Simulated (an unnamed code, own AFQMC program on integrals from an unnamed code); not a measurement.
# WCH₃SF (triplet): AFQMC on the coupled-cluster ladder as a fragment species, def2-SVP

Aim: compute WCH₃SF (triplet) with auxiliary-field quantum Monte Carlo on the same integrals as coupled cluster, and set the energies side by side.


Plan: PBE (unrestricted); CCSD(T) on UHF; r2SCAN (unrestricted); PBE0 (unrestricted); B3LYP (unrestricted); CCSD(T) on UHF; wB97M-V (unrestricted); B2PLYP (unrestricted); CCSD(T) on UHF; PBE (unrestricted); r2SCAN (unrestricted); PBE0 (unrestricted); B3LYP (unrestricted); wB97M-V (unrestricted); B2PLYP (unrestricted); Phaseless AFQMC, CISD trial on UHF; CCSD(T) on ROHF; Phaseless AFQMC, CISD trial on ROHF.

### 1 What is computed

The geometry is a PBE0/def2-SVP stationary point (not a proven minimum). No spin-orbit coupling is included. Elements past krypton take def2 core potentials.

7 atoms, charge 0, spin multiplicity 3.

Atoms are counted from 1 here; the program's logs count them from 0.

Bond lengths: C1–W2 2.105 Å, C1–H5 1.102 Å, C1–H6 1.109 Å, C1–H7 1.104 Å, W2–F3 1.886 Å, W2–S4 2.123 Å. Angles: W2–C1–H5 113.1°, W2–C1–H6 105.8°, W2–C1–H7 113.7°, H5–C1–H6 107.5°, H5–C1–H7 108.5°, H6–C1–H7 107.9°, C1–W2–F3 116.4°, C1–W2–S4 108.8°, F3–W2–S4 134.8°.

### 2 PBE (unrestricted)

Input file in.yaml:

```yaml
crystal:
  periodic: [false, false, false]
  atoms:
    - {symbol: C, position_ang: [-0.989540, -0.168444, 0.548916]}
    - {symbol: W, position_ang: [0.522702, 0.323975, -0.829745]}
    - {symbol: F, position_ang: [0.896042, -0.960661, -2.158956]}
    - {symbol: S, position_ang: [1.237977, 2.274428, -0.393221]}
    - {symbol: H, position_ang: [-0.731108, 0.096870, 1.586944]}
    - {symbol: H, position_ang: [-1.092246, -1.271410, 0.503021]}
    - {symbol: H, position_ang: [-1.971526, 0.274792, 0.308432]}
basis:
  gaussian: {orbitals: def2-SVP}
magnetization: {spin_polarized: true, initial_magnetization: 2}
hamiltonian: {xc: {name: PBE}}
output: {orbitals: {seedname: orbitals}}
```

On the command line:

```sh
$ dft run in.yaml --threads 1 --pin off --events-out ev --progress --plain --max-ram 8192MiB --backend cpu
```

The log of the run:

```text
Functional definition: PBE
  name "PBE"
  cite "Perdew, Burke & Ernzerhof, Phys. Rev. Lett. 77, 3865 (1996) doi:10.1103/PhysRevLett.77.3865"
  parent pbe
  parameter kappa = 0.804
  parameter beta = 0.06672455060314922
  exchange = pbe_x(kappa = kappa, mu = beta*pi^2/3)
  correlation = pbe_c(beta = beta)
992 factors; their error is unknown
mean field evaluation 1: about -16442.6492 eV, gradient 4.4e1 eV
mean field evaluation 2: about -16397.1252 eV, gradient 9.9e1 eV
mean field evaluation 4: about -16448.8489 eV, gradient 2.3e1 eV
mean field evaluation 8: about -16451.5677 eV, gradient 3.0e-1 eV
mean field evaluation 16: about -16451.5035 eV, gradient 6.8e-4 eV
mean field -16451.50352850 eV, -604.5816034427 hartree, gradient 5.1e-5 eV, S^2 2.025359; 1 other end points of the search recorded, 0 dependent functions left out
reference -16451.50358388 eV, -604.5816054781 hartree; 25, 23 occupied and 68, 70 virtual orbitals, 992 factors
Total energy: -16451.50358388 eV, -604.5816054781 hartree
```

It took 4 s on 1 thread of AMD EPYC 7R13 (Zen 3), shared host; peak memory 2.3 GiB.

From the report: ⟨S²⟩ of the determinant 2.025 (pure triplet: 2.00).

### 3 CCSD(T) on UHF

in.yaml, as its differences from that of step 2:

```diff
@@ -13,3 +13,2 @@
 magnetization: {spin_polarized: true, initial_magnetization: 2}
-hamiltonian: {xc: {name: PBE}}
-output: {orbitals: {seedname: orbitals}}
+correlation: {method: ccsd_t, electrons: outside_noble_gas, hamiltonian_folder: ham}
```

On the command line:

```sh
$ dft run in.yaml --threads 1 --pin off --events-out ev --progress --plain --max-ram 24576MiB --backend cuda --devices 0, --max-vram 18GiB
```

The log of the run, shortened:

```text
Functional definition: HF
  name "HF"
  cite "Fock, Z. Phys. 61, 126 (1930) doi:10.1007/BF01340294"
  parent pbe
[...]
905 factors; integrals over basis functions are off by at most 1.1e-3 eV
[...]
mean field -16402.97058294 eV, -602.7980505902 hartree, gradient 3.7e-6 eV, S^2 2.343255; 15 other end points of the search recorded, 0 dependent functions left out
determinant -16402.97058294 eV, -602.7980505902 hartree, with singles and doubles -16420.25404947 eV, -603.4332062701 hartree
determinant -16401.50708827 eV, -602.7442681532 hartree, with singles and doubles -16418.73087052 eV, -603.3772304763 hartree
determinant -16400.99437353 eV, -602.7254262341 hartree, with singles and doubles -16418.00500993 eV, -603.3505555916 hartree
determinant -16400.24744038 eV, -602.6979769470 hartree, with singles and doubles -16416.85609625 eV, -603.3083337924 hartree
determinant -16400.22885658 eV, -602.6972940049 hartree, with singles and doubles -16416.82852089 eV, -603.3073204167 hartree
determinant -16399.98571364 eV, -602.6883586666 hartree, with singles and doubles -16416.50197362 eV, -603.2953200260 hartree
11 core orbitals not correlated: weight in the atoms' cores, before any rotation towards them, 0.981 or more for the frozen orbitals, at most 0.020 for the correlated occupied ones
reference -16402.97058294 eV, -602.7980505902 hartree; 14, 12 occupied and 68, 70 virtual orbitals, 905 factors
second order -16.40734625 eV of doubles, -0.00000000 eV of singles
cycle   1  -17.29075670 eV  change   -7.3e-3 eV  update   7.3e-3
[...]
cycle  11  -17.30410751 eV  change   -8.3e-6 eV  update   1.5e-5
perturbative correction -0.68071602 eV, -0.0250158523 hartree
Total energy: -16420.95540647 eV, -603.4589806645 hartree
```

Run time: 9.5 s. Hardware: 1 × NVIDIA H100 80GB HBM3 with 1 thread of AMD EPYC 7R13 (Zen 3), shared host; peak host memory 2.3 GiB.

From the report: ⟨S²⟩ of the determinant 2.343 (pure triplet: 2.00); correlation -17.9848 eV; T1 0.042; largest double amplitude 0.04.

This run also writes the integrals to the folder ham.

### 4 r2SCAN (unrestricted)

in.yaml, as its differences from that of step 3:

```diff
@@ -13,2 +13,2 @@
 magnetization: {spin_polarized: true, initial_magnetization: 2}
-correlation: {method: ccsd_t, electrons: outside_noble_gas, hamiltonian_folder: ham}
+hamiltonian: {xc: {name: r2SCAN}}
```

On the command line:

```sh
$ dft run in.yaml --threads 1 --pin off --events-out ev --progress --plain --max-ram 8192MiB --backend cpu
```

The log of the run:

```text
Functional definition: r2SCAN
  name "r2SCAN"
  cite "Furness, Kaplan, Ning, Perdew & Sun, J. Phys. Chem. Lett. 11, 8208 (2020) doi:10.1021/acs.jpclett.0c02405"
  cite "Furness, Kaplan, Ning, Perdew & Sun, J. Phys. Chem. Lett. 11, 9248 (2020) doi:10.1021/acs.jpclett.0c03077"
  parent r2scan
  parameter k0 = 0.174
  parameter k1 = 0.065
  parameter a1 = 4.9479
  exchange = r2scan_x(k0 = k0, k1 = k1, a1 = a1)
  correlation = r2scan_c
992 factors; their error is unknown
mean field evaluation 1: about -16450.1563 eV, gradient 4.0e1 eV
mean field evaluation 2: about -16424.8250 eV, gradient 8.3e1 eV
mean field evaluation 4: about -16456.1461 eV, gradient 1.7e1 eV
mean field evaluation 8: about -16457.6903 eV, gradient 2.3e-1 eV
mean field evaluation 16: about -16457.6292 eV, gradient 1.4e-3 eV
mean field -16457.62917950 eV, -604.8067169650 hartree, gradient 2.7e-5 eV, S^2 2.040304; 1 other end points of the search recorded, 0 dependent functions left out
reference -16457.62920597 eV, -604.8067179378 hartree; 25, 23 occupied and 68, 70 virtual orbitals, 992 factors
Total energy: -16457.62920597 eV, -604.8067179378 hartree
```

It took 11 s on 1 thread of AMD EPYC 7R13 (Zen 3), shared host; peak memory 2.3 GiB.

From the report: ⟨S²⟩ of the determinant 2.040 (pure triplet: 2.00).

### 5 PBE0 (unrestricted)

in.yaml, as its differences from that of step 4:

```diff
@@ -13,2 +13,3 @@
 magnetization: {spin_polarized: true, initial_magnetization: 2}
-hamiltonian: {xc: {name: r2SCAN}}
+hamiltonian: {xc: {name: PBE0}}
+output: {orbitals: {seedname: orbitals}}
```

The command is unchanged.

The log of the run, shortened:

```text
Functional definition: PBE0
  name "PBE0"
  cite "Adamo & Barone, J. Chem. Phys. 110, 6158 (1999) doi:10.1063/1.478522"
  cite "Perdew, Burke & Ernzerhof, Phys. Rev. Lett. 77, 3865 (1996) doi:10.1103/PhysRevLett.77.3865"
  parent pbe
[...]
905 factors; integrals over basis functions are off by at most 1.1e-3 eV
[...]
mean field -16450.94514471 eV, -604.5610832169 hartree, gradient 2.1e-5 eV, S^2 2.040538; 2 other end points of the search recorded, 0 dependent functions left out
reference -16450.94518642 eV, -604.5610847497 hartree; 25, 23 occupied and 68, 70 virtual orbitals, 905 factors
Total energy: -16450.94518642 eV, -604.5610847497 hartree
```

Run time: 7 s. Hardware: 1 thread of AMD EPYC 7R13 (Zen 3), shared host; peak memory 2.3 GiB.

From the report: ⟨S²⟩ of the determinant 2.041 (pure triplet: 2.00).

### 6 B3LYP (unrestricted)

in.yaml, as its differences from that of step 5:

```diff
@@ -13,3 +13,2 @@
 magnetization: {spin_polarized: true, initial_magnetization: 2}
-hamiltonian: {xc: {name: PBE0}}
-output: {orbitals: {seedname: orbitals}}
+hamiltonian: {xc: {name: B3LYP}}
```

Launched as before.

The log of the run, shortened:

```text
Functional definition: B3LYP
  name "B3LYP"
  cite "Stephens, Devlin, Chabalowski & Frisch, J. Phys. Chem. 98, 11623 (1994) doi:10.1021/j100096a001"
  cite "Becke, Phys. Rev. A 38, 3098 (1988) doi:10.1103/PhysRevA.38.3098"
  cite "Lee, Yang & Parr, Phys. Rev. B 37, 785 (1988) doi:10.1103/PhysRevB.37.785"
  cite "Vosko, Wilk & Nusair, Can. J. Phys. 58, 1200 (1980) doi:10.1139/p80-159"
[...]
905 factors; integrals over basis functions are off by at most 1.1e-3 eV
[...]
mean field -16460.06211916 eV, -604.8961258482 hartree, gradient 4.9e-5 eV, S^2 2.024109; 2 other end points of the search recorded, 0 dependent functions left out
reference -16460.06239313 eV, -604.8961359166 hartree; 25, 23 occupied and 68, 70 virtual orbitals, 905 factors
Total energy: -16460.06239313 eV, -604.8961359166 hartree
```

Run time: 6.5 s. Hardware: 1 thread of AMD EPYC 7R13 (Zen 3), shared host; peak memory 2.3 GiB.

From the report: ⟨S²⟩ of the determinant 2.024 (pure triplet: 2.00).

### 7 CCSD(T) on UHF

in.yaml, as its differences from that of step 6:

```diff
@@ -11,4 +11,4 @@
 basis:
-  gaussian: {orbitals: def2-SVP}
+  gaussian: {orbitals: def2-TZVPP}
 magnetization: {spin_polarized: true, initial_magnetization: 2}
-hamiltonian: {xc: {name: B3LYP}}
+correlation: {method: ccsd_t, electrons: outside_noble_gas}
```

On the command line:

```sh
$ dft run in.yaml --threads 1 --pin off --events-out ev --progress --plain --max-ram 24576MiB --backend cuda --devices 0, --max-vram 18GiB
```

The log of the run, shortened:

```text
Functional definition: HF
  name "HF"
  cite "Fock, Z. Phys. 61, 126 (1930) doi:10.1007/BF01340294"
  parent pbe
[...]
1244 factors; integrals over basis functions are off by at most 1.3e-3 eV
[...]
mean field -16412.01583354 eV, -603.1304574187 hartree, gradient 2.4e-6 eV, S^2 2.303339; 13 other end points of the search recorded, 0 dependent functions left out
determinant -16412.01583354 eV, -603.1304574187 hartree, with singles and doubles -16433.90335854 eV, -603.9348091264 hartree
determinant -16410.61775381 eV, -603.0790789361 hartree, with singles and doubles -16432.52932486 eV, -603.8843143203 hartree
determinant -16410.08872322 eV, -603.0596374208 hartree, with singles and doubles -16431.83773449 eV, -603.8588988428 hartree
determinant -16409.07407372 eV, -603.0223497394 hartree, with singles and doubles -16430.30231378 eV, -603.8024731725 hartree
11 core orbitals not correlated: weight in the atoms' cores, before any rotation towards them, 0.977 or more for the frozen orbitals, at most 0.024 for the correlated occupied ones
reference -16412.01583354 eV, -603.1304574187 hartree; 14, 12 occupied and 177, 179 virtual orbitals, 1244 factors
second order -21.12384747 eV of doubles, -0.00000000 eV of singles
cycle   1  -21.71393578 eV  change    -1.7e0 eV  update   3.3e-2
[...]
cycle  13  -21.80001481 eV  change   -2.9e-6 eV  update   2.3e-5
perturbative correction -1.12691814 eV, -0.0414134778 hartree
Total energy: -16434.94276649 eV, -603.9730066642 hartree
```

It took 20 s on 1 × NVIDIA H100 80GB HBM3 with 1 thread of AMD EPYC 7R13 (Zen 3), shared host; peak host memory 2.3 GiB.

From the report: ⟨S²⟩ of the determinant 2.303 (pure triplet: 2.00); correlation -22.9269 eV; T1 0.039; largest double amplitude 0.05.

### 8 wB97M-V (unrestricted)

in.yaml, as its differences from that of step 7:

```diff
@@ -11,4 +11,5 @@
 basis:
-  gaussian: {orbitals: def2-TZVPP}
+  gaussian: {orbitals: def2-SVP}
 magnetization: {spin_polarized: true, initial_magnetization: 2}
-correlation: {method: ccsd_t, electrons: outside_noble_gas}
+hamiltonian: {xc: {name: wB97M-V}}
+output: {orbitals: {seedname: orbitals}}
```

On the command line:

```sh
$ dft run in.yaml --threads 1 --pin off --events-out ev --progress --plain --max-ram 8192MiB --backend cpu
```

The log of the run, shortened:

```text
Functional definition: wB97M-V
  name "wB97M-V"
  cite "Mardirossian & Head-Gordon, J. Chem. Phys. 144, 214110 (2016) doi:10.1063/1.4952647"
  cite "Becke, J. Chem. Phys. 107, 8554 (1997) doi:10.1063/1.475007"
  cite "Vydrov & Van Voorhis, J. Chem. Phys. 133, 244103 (2010) doi:10.1063/1.3521275"
  # Of w^i u^j: cxij and so on, Table III.
[...]
  gx(w, u) = 1 - cx + cx01*u + cx10*w
  gss(w, u) = css00 + css04*u^4 + css10*w + css20*w^2 + css43*w^4*u^3
  gos(w, u) = cos00 + cos10*w + (cos20 + cos21*u)*w^2 + (cos60 + cos61*u)*w^6
[...]
      + integral(e_c_pw_mod_opposite_spin*gos(b97_w_opposite, b97_u_opposite)) + vv10(b, c)
905 factors; integrals over basis functions are off by at most 1.1e-3 eV
238 factors; integrals over basis functions are off by at most 2.3e-4 eV
[...]
mean field -16454.18930377 eV, -604.6803038636 hartree, gradient 5.3e-5 eV, S^2 2.032492; 2 other end points of the search recorded, 0 dependent functions left out
reference -16454.18936857 eV, -604.6803062448 hartree; 25, 23 occupied and 68, 70 virtual orbitals, 905 factors
Total energy: -16454.18936857 eV, -604.6803062448 hartree
```

Run time: 29 s. Hardware: 1 thread of AMD EPYC 7R13 (Zen 3), shared host; peak memory 2.3 GiB.

From the report: ⟨S²⟩ of the determinant 2.032 (pure triplet: 2.00).

### 9 B2PLYP (unrestricted)

in.yaml, as its differences from that of step 8:

```diff
@@ -13,3 +13,3 @@
 magnetization: {spin_polarized: true, initial_magnetization: 2}
-hamiltonian: {xc: {name: wB97M-V}}
-output: {orbitals: {seedname: orbitals}}
+hamiltonian: {xc: {name: B2PLYP}}
+correlation: {electrons: outside_noble_gas}
```

Launched as before.

The log of the run, shortened:

```text
Functional definition: B2PLYP
  name "B2PLYP"
  cite "Grimme, J. Chem. Phys. 124, 034108 (2006) doi:10.1063/1.2148954"
  cite "Becke, Phys. Rev. A 38, 3098 (1988) doi:10.1103/PhysRevA.38.3098"
  cite "Lee, Yang & Parr, Phys. Rev. B 37, 785 (1988) doi:10.1103/PhysRevB.37.785"
[...]
905 factors; integrals over basis functions are off by at most 1.1e-3 eV
[...]
mean field -16440.42444405 eV, -604.1744545990 hartree, gradient 5.0e-6 eV, S^2 2.062390; 2 other end points of the search recorded, 0 dependent functions left out
11 core orbitals not correlated: weight in the atoms' cores, before any rotation towards them, 0.989 or more for the frozen orbitals, at most 0.011 for the correlated occupied ones
reference -16440.42461643 eV, -604.1744609338 hartree; 14, 12 occupied and 68, 70 virtual orbitals, 905 factors
second order -21.50524340 eV of doubles, -0.00000000 eV of singles
Total energy: -16446.23103215 eV, -604.3878427757 hartree
```

It took 9.5 s on 1 thread of AMD EPYC 7R13 (Zen 3), shared host; peak memory 2.3 GiB.

From the report: ⟨S²⟩ of the determinant 2.062 (pure triplet: 2.00).

### 10 CCSD(T) on UHF

in.yaml, as its differences from that of step 9:

```diff
@@ -11,5 +11,4 @@
 basis:
-  gaussian: {orbitals: def2-SVP}
+  gaussian: {orbitals: "def2-QZVPP.json"}
 magnetization: {spin_polarized: true, initial_magnetization: 2}
-hamiltonian: {xc: {name: B2PLYP}}
-correlation: {electrons: outside_noble_gas}
+correlation: {method: ccsd_t, electrons: outside_noble_gas}
```

On the command line:

```sh
$ dft run in.yaml --threads 1 --pin off --events-out ev --progress --plain --max-ram 24576MiB --backend cuda --devices 0, --max-vram 18GiB
```

The log of the run, shortened:

```text
Functional definition: HF
  name "HF"
  cite "Fock, Z. Phys. 61, 126 (1930) doi:10.1007/BF01340294"
  parent pbe
[...]
2144 factors; integrals over basis functions are off by at most 1.0e-3 eV
[...]
mean field -16412.53693212 eV, -603.1496074385 hartree, gradient 2.8e-6 eV, S^2 2.301457; 15 other end points of the search recorded, 0 dependent functions left out
determinant -16412.53693212 eV, -603.1496074385 hartree, with singles and doubles -16436.06045305 eV, -604.0140808878 hartree
determinant -16411.15053701 eV, -603.0986583577 hartree, with singles and doubles -16434.73033070 eV, -603.9651997928 hartree
determinant -16410.61933733 eV, -603.0791371294 hartree, with singles and doubles -16434.04080330 eV, -603.9398601282 hartree
determinant -16409.86942846 eV, -603.0515784868 hartree, with singles and doubles -16432.79676732 eV, -603.8941426491 hartree
determinant -16409.85231051 eV, -603.0509494139 hartree, with singles and doubles -16432.78174865 eV, -603.8935907232 hartree
determinant -16409.60598534 eV, -603.0418971307 hartree, with singles and doubles -16432.46442982 eV, -603.8819294716 hartree
11 core orbitals not correlated: weight in the atoms' cores, before any rotation towards them, 0.977 or more for the frozen orbitals, at most 0.024 for the correlated occupied ones
reference -16412.53693212 eV, -603.1496074385 hartree; 14, 12 occupied and 330, 332 virtual orbitals, 2144 factors
second order -22.74476031 eV of doubles, -0.00000000 eV of singles
cycle   1  -23.10463704 eV  change    -2.1e0 eV  update   3.6e-2
[...]
cycle  13  -23.21183452 eV  change   -9.9e-6 eV  update   2.6e-5
perturbative correction -1.25974707 eV, -0.0462948510 hartree
Total energy: -16437.00851372 eV, -604.0489214747 hartree
```


From the report: ⟨S²⟩ of the determinant 2.301 (pure triplet: 2.00); correlation -24.4716 eV; T1 0.039; largest double amplitude 0.04.

### 11 PBE (unrestricted)

in.yaml, as its differences from that of step 10:

```diff
@@ -11,4 +11,5 @@
 basis:
-  gaussian: {orbitals: "def2-QZVPP.json"}
+  gaussian: {orbitals: def2-TZVP}
 magnetization: {spin_polarized: true, initial_magnetization: 2}
-correlation: {method: ccsd_t, electrons: outside_noble_gas}
+hamiltonian: {xc: {name: PBE}}
+output: {orbitals: {seedname: orbitals}}
```

The command is unchanged.

The log of the run:

```text
Functional definition: PBE
  name "PBE"
  cite "Perdew, Burke & Ernzerhof, Phys. Rev. Lett. 77, 3865 (1996) doi:10.1103/PhysRevLett.77.3865"
  parent pbe
  parameter kappa = 0.804
  parameter beta = 0.06672455060314922
  exchange = pbe_x(kappa = kappa, mu = beta*pi^2/3)
  correlation = pbe_c(beta = beta)
1053 factors; their error is unknown
mean field evaluation 1: about -16448.7985 eV, gradient 5.2e1 eV
mean field evaluation 2: about -16394.0152 eV, gradient 1.1e2 eV
mean field evaluation 4: about -16454.0795 eV, gradient 3.4e1 eV
mean field evaluation 8: about -16460.1913 eV, gradient 6.3e-1 eV
mean field evaluation 16: about -16460.1748 eV, gradient 2.0e-3 eV
mean field -16460.17479640 eV, -604.9002666606 hartree, gradient 6.9e-5 eV, S^2 2.026885; 1 other end points of the search recorded, 0 dependent functions left out
reference -16460.17484120 eV, -604.9002683068 hartree; 25, 23 occupied and 132, 134 virtual orbitals, 1053 factors
Total energy: -16460.17484120 eV, -604.9002683068 hartree
```

It took 5.5 s on 1 × NVIDIA H100 80GB HBM3 with 1 thread of AMD EPYC 7R13 (Zen 3), shared host; peak host memory 2.3 GiB.

From the report: ⟨S²⟩ of the determinant 2.027 (pure triplet: 2.00).

### 12 r2SCAN (unrestricted)

in.yaml, as its differences from that of step 11:

```diff
@@ -13,3 +13,2 @@
 magnetization: {spin_polarized: true, initial_magnetization: 2}
-hamiltonian: {xc: {name: PBE}}
-output: {orbitals: {seedname: orbitals}}
+hamiltonian: {xc: {name: r2SCAN}}
```

The command is unchanged.

The log of the run:

```text
Functional definition: r2SCAN
  name "r2SCAN"
  cite "Furness, Kaplan, Ning, Perdew & Sun, J. Phys. Chem. Lett. 11, 8208 (2020) doi:10.1021/acs.jpclett.0c02405"
  cite "Furness, Kaplan, Ning, Perdew & Sun, J. Phys. Chem. Lett. 11, 9248 (2020) doi:10.1021/acs.jpclett.0c03077"
  parent r2scan
  parameter k0 = 0.174
  parameter k1 = 0.065
  parameter a1 = 4.9479
  exchange = r2scan_x(k0 = k0, k1 = k1, a1 = a1)
  correlation = r2scan_c
1053 factors; their error is unknown
mean field evaluation 1: about -16456.6746 eV, gradient 4.8e1 eV
mean field evaluation 2: about -16419.2489 eV, gradient 9.8e1 eV
mean field evaluation 4: about -16462.4931 eV, gradient 2.7e1 eV
mean field evaluation 8: about -16466.3440 eV, gradient 4.4e-1 eV
mean field evaluation 16: about -16466.3296 eV, gradient 2.2e-3 eV
mean field -16466.32955429 eV, -605.1264498412 hartree, gradient 3.4e-5 eV, S^2 2.042383; 1 other end points of the search recorded, 0 dependent functions left out
reference -16466.32956936 eV, -605.1264503950 hartree; 25, 23 occupied and 132, 134 virtual orbitals, 1053 factors
Total energy: -16466.32956936 eV, -605.1264503950 hartree
```


From the report: ⟨S²⟩ of the determinant 2.042 (pure triplet: 2.00).

(Continued in part 2 of 2.)
